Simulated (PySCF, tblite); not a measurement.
# (S)-tert-butyl(methyl)(o-tolyl)phosphine Borane (C12H22BP): geometry, infrared bands, NMR shifts and electronic excitations

Aim: predict the infrared bands, NMR shifts and electronic excitations of (S)-tert-butyl(methyl)(o-tolyl)phosphine Borane (C12H22BP) (`[BH3-][P@@+](C)(c1ccccc1C)C(C)(C)C`).

Computed with tblite 0.8.0 and PySCF 2.14.0, with density-fitted response routines of our own, on a single molecule in the gas phase. Atoms count from 0, in the outputs and in this text.

**1. The starting structure**

36 atoms, charge 0, multiplicity 1; geometry from: force field or distance geometry start.

Bonds of the start (Å): B0–P1 1.89, P1–C2 1.82, P1–C3 1.76, C3–C4 1.38, C4–C5 1.40, C5–C6 1.40, C6–C7 1.40, C7–C8 1.38, C8–C9 1.48, P1–C10 1.79, C10–C11 1.53, C10–C12 1.49, C10–C13 1.53, C8–C3 1.40, B0–H14 1.18, B0–H15 1.19, B0–H16 1.21, C2–H17 1.08, C2–H18 1.12, C2–H19 1.10, C4–H20 1.09, C5–H21 1.08, C6–H22 1.07, C7–H23 1.08, C9–H24 1.08, C9–H25 1.10, C9–H26 1.12, C11–H27 1.10, C11–H28 1.10, C11–H29 1.12 and more.

**2. Optimising the geometry with GFN2-xTB**

What the job is given:

```
{"job": {"kind": "relax", "xc": "GFN2-xTB", "basis": "xTB"}, "charge": 0, "multiplicity": 1}
B     -0.220300     1.448900     1.892800
P     -0.319100     0.741000     0.140000
C     -0.762800     2.150900    -0.919600
C      1.222300     0.112900    -0.438000
C      1.549000     0.335600    -1.762500
C      2.748700    -0.133900    -2.304400
C      3.657200    -0.841100    -1.514500
C      3.329800    -1.065000    -0.177000
C      2.134300    -0.603900     0.340600
C      1.830500    -0.875900     1.767900
C     -1.716400    -0.377500     0.044200
C     -2.000700    -1.147500     1.335600
C     -1.729200    -1.274600    -1.141600
C     -2.939200     0.534200    -0.092400
H     -0.325800     0.650600     2.757400
H      0.720000     2.157900     2.059800
H     -1.184200     2.175400     2.003400
H      0.128500     2.724300    -1.141300
H     -1.086200     1.712900    -1.899600
H     -1.544800     2.785200    -0.477800
H      0.838200     0.895600    -2.365600
H      3.009900     0.046800    -3.337800
H      4.596700    -1.212600    -1.874000
H      4.036000    -1.630800     0.407500
H      0.841400    -1.279000     1.921700
H      2.070400     0.007900     2.369100
H      2.552100    -1.667900     2.081400
H     -1.948500    -0.446100     2.181400
H     -1.382100    -2.051400     1.436600
H     -3.083800    -1.424400     1.255500
H     -2.732600    -1.192600    -1.625900
H     -1.645900    -2.346800    -0.847400
H     -0.994300    -1.011300    -1.919900
H     -2.896700     1.154700    -0.973100
H     -2.944000     1.124000     0.855900
H     -3.819000    -0.140300    -0.030500
```

Run with:

```sh
> OMP_NUM_THREADS=1 python probes_run.py task.json out
```

The driver reads the jobs from task.json and runs them one after another.

**Question.** This job is followed by: GFN2-xTB harmonic vibrations, gas phase; PBE0-D3(BJ)/def2-SVP geometry optimisation, gas phase; GIAO PBE0/pcSseg-1 NMR shielding, non-relativistic, gas phase; TDDFT wB97X-D/def2-SVPD, vertical, gas phase, core orbitals frozen in the response; GIAO wB97X-D/pcSseg-1 NMR shielding, non-relativistic, gas phase. What will the session give for the following? strongest single infrared mode (GFN2-xTB); zero-point energy (GFN2-xTB); point group; rotational constants (main isotopes); 13C shifts against TMS (PBE0/pcSseg-1, means over atoms taken as alike); 1H shifts against TMS (PBE0/pcSseg-1, means over atoms taken as alike); 11B shifts against BF3·OEt2 (PBE0/pcSseg-1); 31P shifts against H3PO4 (PBE0/pcSseg-1); surface potential, 1st and 99th percentile; lowest singlet (wB97X-D/def2-SVPD); brightest single state of those computed; lowest triplet; range of the shift of P1.

The runs gave:

```
                                                               quantity                                                                 value
                              strongest single infrared mode (GFN2-xTB)                                                 1100 cm⁻¹, 229 km/mol
                                           zero-point energy (GFN2-xTB)                                                        191.0 kcal/mol
                                                            point group                                                                    C1
                                   rotational constants (main isotopes)                                                  0.93, 0.47, 0.43 GHz
13C shifts against TMS (PBE0/pcSseg-1, means over atoms taken as alike)  153.2, 138.8, 137.4, 136.8, 132.4, 129.8, 33.2, 27.1, 25.8, 10.4 ppm
 1H shifts against TMS (PBE0/pcSseg-1, means over atoms taken as alike)                    7.46, 7.40, 7.32, 7.32, 2.75, 1.50, 1.25, 1.03 ppm
                            11B shifts against BF3·OEt2 (PBE0/pcSseg-1)                                                             -43.6 ppm
                               31P shifts against H3PO4 (PBE0/pcSseg-1)                                                               3.3 ppm
                               measured, and computed on the same scale                                                    P1 δ 25.1, 3.3 ppm
                                  surface potential, 1st and 99th percentile                                                    -1.55 V and 1.21 V
                                     lowest singlet (wB97X-D/def2-SVPD)                                           5.21 eV (238 nm), f = 0.022
                               brightest single state of those computed                                           state 6, 6.92 eV, f = 0.375
                                                         lowest triplet                                                               4.04 eV
                                               range of the shift of P1                                                        3.3 to 4.9 ppm
```

In words: Over 172 steps the energy fell by 1.341 eV; of the close pairs, P1–C10 changed most, 1.792 to 1.890 Å (GFN2-xTB). All 102 modes are real, so the xTB geometry is a minimum. The strongest single mode, at 1100 cm⁻¹, moves mainly H15, H14 and H16. GFN2-xTB is a fitted tight-binding method: band positions and strengths are rough. Its intensities can rank the bands wrongly. Over 9 steps the energy fell by 0.262 eV; of the close pairs, B0–H14 changed most, 1.179 to 1.219 Å (PBE0/def2-SVP). The one measured 31P shift is missed by -21.8 ppm (computed less measured, unscaled). Vibration, temperature and solvent are missing from the calculation, and it holds one conformer, so part of the miss against the measured shifts is not the functional's. NICS(1)zz of -27 ppm above the planar ring from C3 marks a diatropic (aromatic) ring current. At PBE0/pcSseg-1, counted by nearest atom on the grid, the HOMO lies on C5, C8 about 20 % each; C3 12 %, the LUMO on C3, C6 about 21 % each; C4, C8 about 10 % each. The lowest singlet, at 5.21 eV, is HOMO→LUMO 0.48, HOMO−1→LUMO 0.21 and is weak; of the 10 states computed, the strongest absorption comes from state 6 at 6.92 eV. The lowest triplet lies 1.17 eV below the lowest singlet (triplets in Tamm-Dancoff, singlets in full TDDFT). In ppm, P1 moves most: its shift spreads over 1.7 ppm, from 3.3 (PBE0/pcSseg-1) to 4.9 (wB97X-D/pcSseg-1).

**Sources of the measured values.**

From supporting information or article, doi 10.1039/d0cc05340f, for a solution: 31P shift of P1 in CDCl3 against 85 % H3PO4 25.1 ppm.

Wall-clock times with 36 atoms in the input: PBE0/pcSseg-1 NMR shielding in PySCF, 3.4 min; wB97X-D/pcSseg-1 NMR shielding in PySCF, 3.9 min; TDDFT wB97X-D/def2-SVPD in PySCF, 9.5 min; PBE0-D3(BJ)/def2-SVP geometry optimisation in PySCF, 16 min. They ran on one thread of Arm Neoverse V1. Each time covers all that its run computed. The hosts were shared, so the times are rough.
